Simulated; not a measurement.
# AlGaH (doublet): wB97M-V, B2PLYP, RPA-PBE over a scan of the scale of all distances, 6-31G, part 2 of 3

Gaussian basis; 6-31G, all electrons in the functionals, frozen cores in the correlation of double hybrids and RPA.

## 8. wB97M-V, 1.972

File in.yaml:

```yaml
crystal:
  periodic: [false, false, false]
  atoms:
    - {symbol: Al, position_ang: [0.000000, 0.000000, 0.689345]}
    - {symbol: Ga, position_ang: [0.000000, 0.000000, -4.576881]}
    - {symbol: H, position_ang: [0.000000, 0.000000, 3.887535]}
basis:
  gaussian: {orbitals: 6-31G}
magnetization: {spin_polarized: true, initial_magnetization: 1}
hamiltonian: {xc: {name: wB97M-V}}
output: {forces: true, orbitals: {seedname: orbitals}}
```

Command:

```bash
$ dft run in.yaml --threads 1 --pin off --events-out ev --progress --plain --max-ram 2393MiB
```

The program printed:

```text
Functional definition: wB97M-V
  name "wB97M-V"
  cite "Mardirossian & Head-Gordon, J. Chem. Phys. 144, 214110 (2016) doi:10.1063/1.4952647"
  cite "Becke, J. Chem. Phys. 107, 8554 (1997) doi:10.1063/1.475007"
  cite "Vydrov & Van Voorhis, J. Chem. Phys. 133, 244103 (2010) doi:10.1063/1.3521275"
  # Of w^i u^j: cxij and so on, Table III.
  parameter omega = 0.3/bohr
  parameter cx = 0.15
  parameter cx01 = 1.007
  parameter cx10 = 0.259
  parameter css00 = 0.443
  parameter css04 = -1.437
  parameter css10 = -4.535
  parameter css20 = -3.390
  parameter css43 = 4.278
  parameter cos00 = 1.000
  parameter cos10 = 1.358
  parameter cos20 = 2.924
  parameter cos21 = -8.812
  parameter cos60 = -1.390
  parameter cos61 = 9.142
  parameter b = 6.0
  parameter c = 0.01
  gx(w, u) = 1 - cx + cx01*u + cx10*w
  gss(w, u) = css00 + css04*u^4 + css10*w + css20*w^2 + css43*w^4*u^3
  gos(w, u) = cos00 + cos10*w + (cos20 + cos21*u)*w^2 + (cos60 + cos61*u)*w^6
  exchange = spin_sum(e_x_unif_sr(omega)*gx(b97_w, b97_u_x)) + cx*exact_x_sr(omega) + exact_x_lr(omega)
  correlation = spin_sum(e_c_pw_mod_same_spin*gss(b97_w, b97_u_same))
      + integral(e_c_pw_mod_opposite_spin*gos(b97_w_opposite, b97_u_opposite)) + vv10(b, c)
424 factors; integrals over basis functions are off by at most 2.5e-4 eV
148 factors; integrals over basis functions are off by at most 5.6e-5 eV
mean field evaluation 1: about -58969.7445 eV, gradient 1.1e1 eV
mean field evaluation 2: about -58969.5677 eV, gradient 1.2e1 eV
mean field evaluation 4: about -58972.3930 eV, gradient 6.0e-1 eV
mean field evaluation 8: about -58972.4129 eV, gradient 1.0e-1 eV
mean field evaluation 16: about -58972.5063 eV, gradient 8.9e-4 eV
mean field evaluation 32: about -58972.4429 eV, gradient 4.0e-2 eV
mean field evaluation 64: about -58972.4782 eV, gradient 4.8e-8 eV
mean field evaluation 96: about -58971.1910 eV, gradient 4.0e0 eV
mean field -58972.50625151 eV, -2167.1996317424 hartree, gradient 1.4e-8 eV, S^2 1.143502; 10 other end points of the search recorded, 0 dependent functions left out
the calculation of the forces begins
reference -58972.50630029 eV, -2167.1996335352 hartree; 23, 22 occupied and 21, 22 virtual orbitals, 424 factors
Total energy: -58972.50630029 eV, -2167.1996335352 hartree
Atom 0 at     0.000000     0.000000     0.689345 Å, force    -0.000000     0.000000     1.005569 eV/Å
Atom 1 at     0.000000     0.000000    -4.576881 Å, force     0.000000    -0.000000     0.073764 eV/Å
Atom 2 at     0.000000     0.000000     3.887535 Å, force     0.000000    -0.000000    -1.079334 eV/Å
Dipole moment:     0.000000     0.000000    -0.826442 e Å
```

It took 1.9 min on 1 thread of Arm Neoverse V1, shared host.

From the report: ⟨S²⟩ of the determinant 1.144 (pure doublet: 0.75).

From 1.000: +3.285 eV.

## 9. B2PLYP, 0.871

File in.yaml:

```yaml
crystal:
  periodic: [false, false, false]
  atoms:
    - {symbol: Al, position_ang: [0.000000, 0.000000, 0.304473]}
    - {symbol: Ga, position_ang: [0.000000, 0.000000, -2.021533]}
    - {symbol: H, position_ang: [0.000000, 0.000000, 1.717060]}
basis:
  gaussian: {orbitals: 6-31G}
magnetization: {spin_polarized: true, initial_magnetization: 1}
hamiltonian: {xc: {name: B2PLYP}}
correlation: {electrons: outside_noble_gas}
```

The command is unchanged.

The program printed, cut to the lines that bear on the results:

```text
Functional definition: B2PLYP
  name "B2PLYP"
  cite "Grimme, J. Chem. Phys. 124, 034108 (2006) doi:10.1063/1.2148954"
  cite "Becke, Phys. Rev. A 38, 3098 (1988) doi:10.1103/PhysRevA.38.3098"
  cite "Lee, Yang & Parr, Phys. Rev. B 37, 785 (1988) doi:10.1103/PhysRevB.37.785"
[...]
420 factors; integrals over basis functions are off by at most 1.2e-4 eV
[...]
mean field -58962.96630438 eV, -2166.8490451519 hartree, gradient 1.3e-6 eV, S^2 0.933230; 8 other end points of the search recorded, 0 dependent functions left out
19 core orbitals not correlated: weight in the atoms' cores, before any rotation towards them, 0.997 or more for the frozen orbitals, at most 0.001 for the correlated occupied ones
reference -58962.96643206 eV, -2166.8490498440 hartree; 4, 3 occupied and 21, 22 virtual orbitals, 420 factors
second order -1.83406186 eV of doubles, -0.00000000 eV of singles
Total energy: -58963.46162876 eV, -2166.8672479871 hartree
```

Wall time 8 s (1 thread of Arm Neoverse V1, shared host).

From the report: ⟨S²⟩ of the determinant 0.933 (pure doublet: 0.75).

## 10. B2PLYP, 1.000

File in.yaml:

```yaml
crystal:
  periodic: [false, false, false]
  atoms:
    - {symbol: Al, position_ang: [0.000000, 0.000000, 0.349567]}
    - {symbol: Ga, position_ang: [0.000000, 0.000000, -2.320933]}
    - {symbol: H, position_ang: [0.000000, 0.000000, 1.971367]}
basis:
  gaussian: {orbitals: 6-31G}
magnetization: {spin_polarized: true, initial_magnetization: 1}
hamiltonian: {xc: {name: B2PLYP}}
correlation: {electrons: outside_noble_gas}
```

Same command.

The program printed, cut to the lines that bear on the results:

```text
Functional definition: B2PLYP
  name "B2PLYP"
  cite "Grimme, J. Chem. Phys. 124, 034108 (2006) doi:10.1063/1.2148954"
  cite "Becke, Phys. Rev. A 38, 3098 (1988) doi:10.1103/PhysRevA.38.3098"
  cite "Lee, Yang & Parr, Phys. Rev. B 37, 785 (1988) doi:10.1103/PhysRevB.37.785"
[...]
420 factors; integrals over basis functions are off by at most 2.1e-4 eV
[...]
mean field -58963.83336027 eV, -2166.8809088680 hartree, gradient 7.3e-6 eV, S^2 0.752698; 2 other end points of the search recorded, 0 dependent functions left out
19 core orbitals not correlated: weight in the atoms' cores, before any rotation towards them, 0.998 or more for the frozen orbitals, at most 0.001 for the correlated occupied ones
reference -58963.83349113 eV, -2166.8809136772 hartree; 4, 3 occupied and 21, 22 virtual orbitals, 420 factors
second order -2.04913641 eV of doubles, -0.00000000 eV of singles
Total energy: -58964.38675796 eV, -2166.9012458582 hartree
```

Wall time 2.9 s (1 thread of Arm Neoverse V1, shared host).

From the report: ⟨S²⟩ of the determinant 0.753 (pure doublet: 0.75).

## 11. B2PLYP, 1.107

File in.yaml:

```yaml
crystal:
  periodic: [false, false, false]
  atoms:
    - {symbol: Al, position_ang: [0.000000, 0.000000, 0.386970]}
    - {symbol: Ga, position_ang: [0.000000, 0.000000, -2.569273]}
    - {symbol: H, position_ang: [0.000000, 0.000000, 2.182303]}
basis:
  gaussian: {orbitals: 6-31G}
magnetization: {spin_polarized: true, initial_magnetization: 1}
hamiltonian: {xc: {name: B2PLYP}}
correlation: {electrons: outside_noble_gas}
```

Same command.

The program printed, cut to the lines that bear on the results:

```text
Functional definition: B2PLYP
  name "B2PLYP"
  cite "Grimme, J. Chem. Phys. 124, 034108 (2006) doi:10.1063/1.2148954"
  cite "Becke, Phys. Rev. A 38, 3098 (1988) doi:10.1103/PhysRevA.38.3098"
  cite "Lee, Yang & Parr, Phys. Rev. B 37, 785 (1988) doi:10.1103/PhysRevB.37.785"
[...]
420 factors; integrals over basis functions are off by at most 3.2e-4 eV
[...]
mean field -58963.67549696 eV, -2166.8751074987 hartree, gradient 2.8e-6 eV, S^2 0.751226; 4 other end points of the search recorded, 0 dependent functions left out
19 core orbitals not correlated: weight in the atoms' cores, before any rotation towards them, 0.999 or more for the frozen orbitals, at most 0.000 for the correlated occupied ones
reference -58963.67563110 eV, -2166.8751124280 hartree; 4, 3 occupied and 21, 22 virtual orbitals, 420 factors
second order -2.15120500 eV of doubles, -0.00000000 eV of singles
Total energy: -58964.25645645 eV, -2166.8964573659 hartree
```

Wall time 2.9 s (1 thread of Arm Neoverse V1, shared host).

From the report: ⟨S²⟩ of the determinant 0.751 (pure doublet: 0.75).

From 1.000: +0.130 eV.

## 12. B2PLYP, 1.322

File in.yaml:

```yaml
crystal:
  periodic: [false, false, false]
  atoms:
    - {symbol: Al, position_ang: [0.000000, 0.000000, 0.462127]}
    - {symbol: Ga, position_ang: [0.000000, 0.000000, -3.068274]}
    - {symbol: H, position_ang: [0.000000, 0.000000, 2.606147]}
basis:
  gaussian: {orbitals: 6-31G}
magnetization: {spin_polarized: true, initial_magnetization: 1}
hamiltonian: {xc: {name: B2PLYP}}
correlation: {electrons: outside_noble_gas}
```

Launched as before.

The program printed, cut to the lines that bear on the results:

```text
Functional definition: B2PLYP
  name "B2PLYP"
  cite "Grimme, J. Chem. Phys. 124, 034108 (2006) doi:10.1063/1.2148954"
  cite "Becke, Phys. Rev. A 38, 3098 (1988) doi:10.1103/PhysRevA.38.3098"
  cite "Lee, Yang & Parr, Phys. Rev. B 37, 785 (1988) doi:10.1103/PhysRevB.37.785"
[...]
420 factors; integrals over basis functions are off by at most 4.3e-4 eV
[...]
mean field -58962.79263753 eV, -2166.8426630130 hartree, gradient 3.4e-6 eV, S^2 0.751341; 6 other end points of the search recorded, 0 dependent functions left out
19 core orbitals not correlated: weight in the atoms' cores, before any rotation towards them, 1.000 or more for the frozen orbitals, at most 0.000 for the correlated occupied ones
reference -58962.79277878 eV, -2166.8426682039 hartree; 4, 3 occupied and 21, 22 virtual orbitals, 420 factors
second order -2.08280943 eV of doubles, -0.00000000 eV of singles
Total energy: -58963.35513733 eV, -2166.8633344993 hartree
```

It took 3.7 s on 1 thread of Arm Neoverse V1, shared host.

From the report: ⟨S²⟩ of the determinant 0.751 (pure doublet: 0.75).

From 1.000: +1.032 eV.

## 13. B2PLYP, 1.516

File in.yaml:

```yaml
crystal:
  periodic: [false, false, false]
  atoms:
    - {symbol: Al, position_ang: [0.000000, 0.000000, 0.529943]}
    - {symbol: Ga, position_ang: [0.000000, 0.000000, -3.518535]}
    - {symbol: H, position_ang: [0.000000, 0.000000, 2.988592]}
basis:
  gaussian: {orbitals: 6-31G}
magnetization: {spin_polarized: true, initial_magnetization: 1}
hamiltonian: {xc: {name: B2PLYP}}
correlation: {electrons: outside_noble_gas}
```

The command is unchanged.

The program printed, cut to the lines that bear on the results:

```text
Functional definition: B2PLYP
  name "B2PLYP"
  cite "Grimme, J. Chem. Phys. 124, 034108 (2006) doi:10.1063/1.2148954"
  cite "Becke, Phys. Rev. A 38, 3098 (1988) doi:10.1103/PhysRevA.38.3098"
  cite "Lee, Yang & Parr, Phys. Rev. B 37, 785 (1988) doi:10.1103/PhysRevB.37.785"
[...]
420 factors; integrals over basis functions are off by at most 4.6e-4 eV
[...]
mean field -58962.00505230 eV, -2166.8137197895 hartree, gradient 6.7e-6 eV, S^2 0.754382; 8 other end points of the search recorded, 0 dependent functions left out
19 core orbitals not correlated: weight in the atoms' cores, before any rotation towards them, 1.000 or more for the frozen orbitals, at most 0.000 for the correlated occupied ones
reference -58962.00519849 eV, -2166.8137251620 hartree; 4, 3 occupied and 21, 22 virtual orbitals, 420 factors
second order -2.10821272 eV of doubles, -0.00000000 eV of singles
Total energy: -58962.57441592 eV, -2166.8346435168 hartree
```

Run time: 7.5 s. Hardware: 1 thread of Arm Neoverse V1, shared host.

From the report: ⟨S²⟩ of the determinant 0.754 (pure doublet: 0.75).

From 1.000: +1.812 eV.

## 14. B2PLYP, 1.784

File in.yaml:

```yaml
crystal:
  periodic: [false, false, false]
  atoms:
    - {symbol: Al, position_ang: [0.000000, 0.000000, 0.623627]}
    - {symbol: Ga, position_ang: [0.000000, 0.000000, -4.140545]}
    - {symbol: H, position_ang: [0.000000, 0.000000, 3.516918]}
basis:
  gaussian: {orbitals: 6-31G}
magnetization: {spin_polarized: true, initial_magnetization: 1}
hamiltonian: {xc: {name: B2PLYP}}
correlation: {electrons: outside_noble_gas}
```

Launched as before.

The program printed, cut to the lines that bear on the results:

```text
Functional definition: B2PLYP
  name "B2PLYP"
  cite "Grimme, J. Chem. Phys. 124, 034108 (2006) doi:10.1063/1.2148954"
  cite "Becke, Phys. Rev. A 38, 3098 (1988) doi:10.1103/PhysRevA.38.3098"
  cite "Lee, Yang & Parr, Phys. Rev. B 37, 785 (1988) doi:10.1103/PhysRevB.37.785"
[...]
423 factors; integrals over basis functions are off by at most 2.7e-4 eV
[...]
mean field -58961.20592381 eV, -2166.7843523594 hartree, gradient 8.1e-7 eV, S^2 1.196709; 15 other end points of the search recorded, 0 dependent functions left out
19 core orbitals not correlated: weight in the atoms' cores, before any rotation towards them, 1.000 or more for the frozen orbitals, at most 0.000 for the correlated occupied ones
reference -58961.20607648 eV, -2166.7843579696 hartree; 4, 3 occupied and 21, 22 virtual orbitals, 423 factors
second order -1.66924722 eV of doubles, -0.00000000 eV of singles
Total energy: -58961.65677323 eV, -2166.8009207696 hartree
```

Wall time 32 s (1 thread of Arm Neoverse V1, shared host).

From the report: ⟨S²⟩ of the determinant 1.197 (pure doublet: 0.75).

From 1.000: +2.730 eV.

## 15. B2PLYP, 1.972

File in.yaml:

```yaml
crystal:
  periodic: [false, false, false]
  atoms:
    - {symbol: Al, position_ang: [0.000000, 0.000000, 0.689345]}
    - {symbol: Ga, position_ang: [0.000000, 0.000000, -4.576881]}
    - {symbol: H, position_ang: [0.000000, 0.000000, 3.887535]}
basis:
  gaussian: {orbitals: 6-31G}
magnetization: {spin_polarized: true, initial_magnetization: 1}
hamiltonian: {xc: {name: B2PLYP}}
correlation: {electrons: outside_noble_gas}
```

Launched as before.

The program printed, cut to the lines that bear on the results:

```text
Functional definition: B2PLYP
  name "B2PLYP"
  cite "Grimme, J. Chem. Phys. 124, 034108 (2006) doi:10.1063/1.2148954"
  cite "Becke, Phys. Rev. A 38, 3098 (1988) doi:10.1103/PhysRevA.38.3098"
  cite "Lee, Yang & Parr, Phys. Rev. B 37, 785 (1988) doi:10.1103/PhysRevB.37.785"
[...]
424 factors; integrals over basis functions are off by at most 2.5e-4 eV
[...]
mean field -58960.89818424 eV, -2166.7730431386 hartree, gradient 2.9e-6 eV, S^2 1.384680; 18 other end points of the search recorded, 0 dependent functions left out
19 core orbitals not correlated: weight in the atoms' cores, before any rotation towards them, 1.000 or more for the frozen orbitals, at most 0.000 for the correlated occupied ones
reference -58960.89834666 eV, -2166.7730491074 hartree; 4, 3 occupied and 21, 22 virtual orbitals, 424 factors
second order -1.50239916 eV of doubles, -0.00000000 eV of singles
Total energy: -58961.30399443 eV, -2166.7879563882 hartree
```

It took 27 s on 1 thread of Arm Neoverse V1, shared host.

From the report: ⟨S²⟩ of the determinant 1.385 (pure doublet: 0.75). The determinant is far from a pure spin state, so its energy mixes those of several spin states (harmless only where they are near-degenerate, as at dissociation).

From 1.000: +3.083 eV.

(Part 2 of 3 ends here.)
